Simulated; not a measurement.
# FeSb: how the settings move a single-point run

How sensitive is a single-point run of FeSb to its settings? A reference run comes first, then one run with altered input.

The COD entry's cell or inner coordinates are ideal or old and differ from later refinements, so a difference from it is no clean test against experiment.

Program: an electronic-structure code. Level of theory: reference: DFT, LDA, PAW with the program's default frozen-core files, scalar-relativistic. These are calculated values, not measurements.

**1. The system as given**

The structure is hexagonal, space group P6_3/mmc (No. 194). Conventional cell: a = 4.060 Å, b = 4.060 Å, c = 5.130 Å, α = 90.00°, β = 90.00°, γ = 120.00°. Fe (site symmetry -3m) is surrounded by 2 Fe at 2.56 Å and 6 Sb at 2.67 Å. Sb (site symmetry -6m2) is surrounded by 6 Fe at 2.67 Å.

Coordinates:

```cif
data_structure
_symmetry_space_group_name_H-M 'P6_3/mmc'
_symmetry_Int_Tables_number 194
_cell_length_a 4.0600
_cell_length_b 4.0600
_cell_length_c 5.1300
_cell_angle_alpha 90.000
_cell_angle_beta 90.000
_cell_angle_gamma 120.000
_cell_volume 73.23
loop_
_atom_site_label
_atom_site_type_symbol
_atom_site_symmetry_multiplicity
_atom_site_Wyckoff_symbol
_atom_site_fract_x
_atom_site_fract_y
_atom_site_fract_z
_atom_site_occupancy
Fe1 Fe 2 a 0.00000 0.00000 0.00000 1
Sb1 Sb 2 c 0.33333 0.66667 0.25000 1
```

**2. The reference run**

input.yaml reads:

```yaml
crystal:
  lattice:
    - [4.06, 0.0, 0.0]
    - [-2.03, 3.5160631394, 0.0]
    - [0.0, 0.0, 5.13]
  atoms:
    - { symbol: Fe, position: [0.0, 0.0, 0.0], spin: 3.0 }
    - { symbol: Fe, position: [0.0, 0.0, 0.5], spin: 3.0 }
    - { symbol: Sb, position: [0.3333333333, 0.6666666667, 0.25] }
    - { symbol: Sb, position: [0.6666666667, 0.3333333333, 0.75] }
magnetization:
  spin_polarized: true
kpoints:
  mp_grid: { grid: [8, 8, 6] }
scf:
  occupations: { method: fermi_dirac, width: 0.1 }
  lower_state_search: "off"
hamiltonian:
  xc: lda
  pseudopotentials: { kind: paw }
output:
  forces: true
  stress: true
  eigenvalues: true
  populations: true
```

Started as:

```sh
dft run input.yaml --threads 2 --pin off --max-ram 6144MiB --backend cpu --events-out ev --progress --plain --runs-dir out
```

From the output:

```text
[...]
Basis set: ecut = 420 eV, 1421 PW (Γ)
[...]
Magnetic group: BNS 194.263 (UNI 1493), of the structure as read, at distance tolerance 4.2e-5 Å
k-points: 40 of 384
[...]
SCF iter   1: F=—  HF=-21513.175466 eV  |F-HF|=—  |Δ(HF+E_count)|=         —  Δρ=1.13e-1 (↑2.48e-2 ↓1.13e-1)  dr2=1.36e1  dr2_m=2.50e0  M=3.310 μB ∫|m|=3.865 μB  β_m=0.30  ethr=3.10e-3  ⟨swp⟩=7.2  Hψ=13157  notcnv=0  defer=5
preconditioner: auto → Kerker (q_TF=auto, 2.654 Å⁻¹)  [metal: Δε(μ)=0.007 eV  Ē_g=18.317 eV  σ=0.100 eV  W_gap=0.02  n_scr=22 (ndim 8)  ℏωp=29.4 eV  f_vac=0.000  D(μ)=4.36/eV (n_scr^D=40)]
[...]
SCF iter   2: F=—  HF=-21511.780054 eV  |F-HF|=—  |Δ(HF+E_count)|=    1.40e0  Δρ=6.58e-2 (↑6.58e-2 ↓2.85e-2)  dr2=1.60e0  dr2_m=1.11e0  M=4.090 μB ∫|m|=4.680 μB  β_m=0.30  ethr=3.10e-3  ⟨swp⟩=3.0  Hψ=6926  notcnv=0  defer=174
[...]
SCF iter  12: F=—  HF=-21511.503034 eV  |F-HF|=—  |Δ(HF+E_count)|=   4.50e-7  Δρ=1.66e-5 (↑1.66e-5 ↓1.08e-5)  dr2=5.39e-7  dr2_m=8.44e-9  M=2.837 μB ∫|m|=3.308 μB  β_m=0.92  ethr=6.09e-9  ⟨swp⟩=2.0  Hψ=3891  notcnv=0  defer=139
SCF iter  13: F=-21511.503034 eV  HF=-21511.503034 eV  |F-HF|=3.27e-8  |Δ(HF+E_count)|=   7.56e-8  Δρ=5.34e-6 (↑5.34e-6 ↓2.37e-6)  dr2=3.83e-8  dr2_m=2.56e-9  M=2.837 μB ∫|m|=3.308 μB  ethr=1.61e-10  ⟨swp⟩=8.7  Hψ=13735  notcnv=0
[...]
SCF converged after 13 iterations
Magnetization: 2.8365 μB (32.4183 up, 29.5817 down)
[...]
Free energy (F): -21511.503034 eV
[...]
E sigma→0 (E₀):  -21511.426350 eV
[...]
Fermi energy:    13.889511 eV
[...]
  P = ⅓ Tr σ = -12.6651 GPa (-126.651 kbar)
[...]
```

Wall time 7.8 s (2 threads of Intel Xeon Platinum 8488C (Sapphire Rapids), shared host); peak memory 0.52 GiB.

**3. Variant: starting moments, mp_grid.shift [0.5, 0.5, 0.5]**

input.yaml reads:

```yaml
crystal:
  lattice:
    - [4.06, 0.0, 0.0]
    - [-2.03, 3.5160631394, 0.0]
    - [0.0, 0.0, 5.13]
  atoms:
    - { symbol: Fe, position: [0.0, 0.0, 0.0], spin: 0.2 }
    - { symbol: Fe, position: [0.0, 0.0, 0.5], spin: 0.2 }
    - { symbol: Sb, position: [0.3333333333, 0.6666666667, 0.25], spin: 0.2 }
    - { symbol: Sb, position: [0.6666666667, 0.3333333333, 0.75], spin: 0.2 }
magnetization:
  spin_polarized: true
kpoints:
  mp_grid: { grid: [8, 8, 6], shift: [0.5, 0.5, 0.5] }
scf:
  occupations: { method: fermi_dirac, width: 0.1 }
  lower_state_search: "off"
hamiltonian:
  xc: lda
  pseudopotentials: { kind: paw }
output:
  forces: true
  stress: true
  eigenvalues: true
  populations: true
```

Started as:

```sh
dft run input.yaml --threads 2 --pin off --max-ram 6144MiB --backend cpu --events-out ev --progress --plain --runs-dir out
```

The log of the run, shortened:

```text
Warning: crystal.symmetry: narrowed to the stabiliser of the k-point mesh — unitary ops 24 → 8; excluded 16 operations that carry a point of the 8×8×6 mesh (shift [0.5, 0.5, 0.5]) off the mesh (the run samples exactly the mesh kpoints.mp_grid names, as under crystal.symmetry.detect: [...]
Pseudopotentials: kind: paw
Pseudopotential: Fe, paw, valence charge 16, recommended cutoff 420 eV (normal)
Pseudopotential: Sb, paw, valence charge 15, recommended cutoff 420 eV (normal)
Functional definition: SPW92
[...]
Crystal: 4 atoms, lattice volume = 73.232 Å³
Basis set: ecut = 420 eV, 1421 PW (Γ)
Bands: 38, of which v1, the nominal top of the filled ones, is band 31 counted from 1 (30 counted from 0)
Symmetry: 8 space group operations
k-points: 60 of 384
[...]
Starting moments: Σ|m| = 0.8 μB on 4 of 4 sites
[...]
SCF iter   1: F=—  HF=-21514.369681 eV  |F-HF|=—  |Δ(HF+E_count)|=         —  Δρ=7.66e-2 (↑7.66e-2 ↓7.48e-2)  dr2=2.47e1  dr2_m=6.64e-2  M=0.342 μB ∫|m|=0.361 μB  β_m=0.30  ethr=3.10e-3  ⟨swp⟩=6.0  Hψ=17262  notcnv=0
[...]
spin=Collinear: Kerker preconditioning applied to the charge; magnetization (m = ρ↑ − ρ↓) channel mixes plain (no charge-response kernel on spin).
[...]
spin-set hold released at iteration 12 (site moments contracting): the magnetisation degrees of freedom join the quasi-Newton model from the next iteration; the mixer history was flushed
[...]
SCF iter  22: F=-21511.503729 eV  HF=-21511.503729 eV  |F-HF|=1.76e-8  |Δ(HF+E_count)|=   3.42e-8  Δρ=4.69e-6 (↑3.69e-6 ↓4.69e-6)  dr2=2.79e-8  dr2_m=1.75e-9  M=2.811 μB ∫|m|=3.288 μB  ethr=1.61e-10  ⟨swp⟩=3.1  Hψ=14742  notcnv=0
[...]
SCF converged after 22 iterations
Magnetization: 2.8106 μB (32.4053 up, 29.5947 down)
Absolute magnetization: 3.2896 μB (∫|ρ↑−ρ↓|, with the PAW one-centre terms)
Spin contamination: 0.0866 ħ² per cell (⟨S²⟩ above its minimum at these occupations)
Per-site moments (μB) at R_I (Å): [(1.4895156082518184, 1.0580625), (1.4895156082518177, 1.0580625), (-0.05571702437225727, 1.102181133473948), (-0.055717024372257146, 1.1021811334739477)]
Free energy (F): -21511.503729 eV
[...]
E sigma→0 (E₀):  -21511.427873 eV
Entropy (-TS):   -0.151712 eV (-37.928 meV/atom)
Fermi energy:    13.890873 eV
[...]
--- Forces (eV/Å), atoms counted from 1 ---
  atom   1  Fe     0.00000000     0.00000000     0.00000000
  atom   2  Fe    -0.00000000     0.00000000     0.00000000
  atom   3  Sb     0.00393510    -0.00227193     0.00000000
  atom   4  Sb    -0.00393510     0.00227193     0.00000000
[...]
--- Stress (GPa, compression-positive) ---
      -12.165022       0.008537      -0.000000
        0.008537     -12.155165       0.000000
       -0.000000       0.000000     -13.824776
  P = ⅓ Tr σ = -12.7150 GPa (-127.150 kbar)
--- Band table (eV; the first three rows and the last of 120) ---
[...]
--- Löwdin populations: 4 sites ---
  site symbol       q [e]    m [muB]
     0     Fe     15.7461     1.5289
     1     Fe     15.7461     1.5289
     2     Sb     15.0438    -0.1082
     3     Sb     15.0438    -0.1082
  spilling = 0.006776 (of n_electrons = 62.000000)
```

Run time: 18 s. Hardware: 2 threads of Intel Xeon Platinum 8488C (Sapphire Rapids), shared host; peak memory 0.56 GiB.

Changing the spin start and k-point mesh hardly moves the energy: -0.2 meV/atom. Cost: 22 SCF cycles against 13, 18 s against 7.8 s.

**4. All runs together**

```
                                               run     ending  energy change  pressure (GPa)  abs. moment (μB)  force (eV/Å)  cycles   time
                                         reference  converged              0           -12.7              3.31          0.00      13  7.8 s
1: starting moments, mp_grid.shift [0.5, 0.5, 0.5]  converged  -0.2 meV/atom           -12.7              3.29          0.00      22   18 s
```

Residual by cycle in the longest SCF loop of each run; runs are numbered as in the table. The quantity is the density residual dr2, in eV.

```
cycle  reference    run 1
    1       13.6     24.7
    3       1.17     1.49
    5     0.0502   0.0836
    7    0.00562   0.0022
    9     6.3e-4   6.0e-4
   11     3.8e-6   2.8e-4
   12     5.4e-7   1.3e-4
   14          -   7.5e-4
   16          -  0.00111
   18          -   2.9e-5
   20          -   3.3e-7
   22          -   2.8e-8
```

What this shows: Changing the spin start and k-point mesh leaves the energy as it was (-0.2 meV/atom). Cost: 22 SCF cycles against 13, 18 s against 7.8 s. The structure is not at rest: the sound run finds -13 GPa, so these are no properties of the relaxed crystal. 
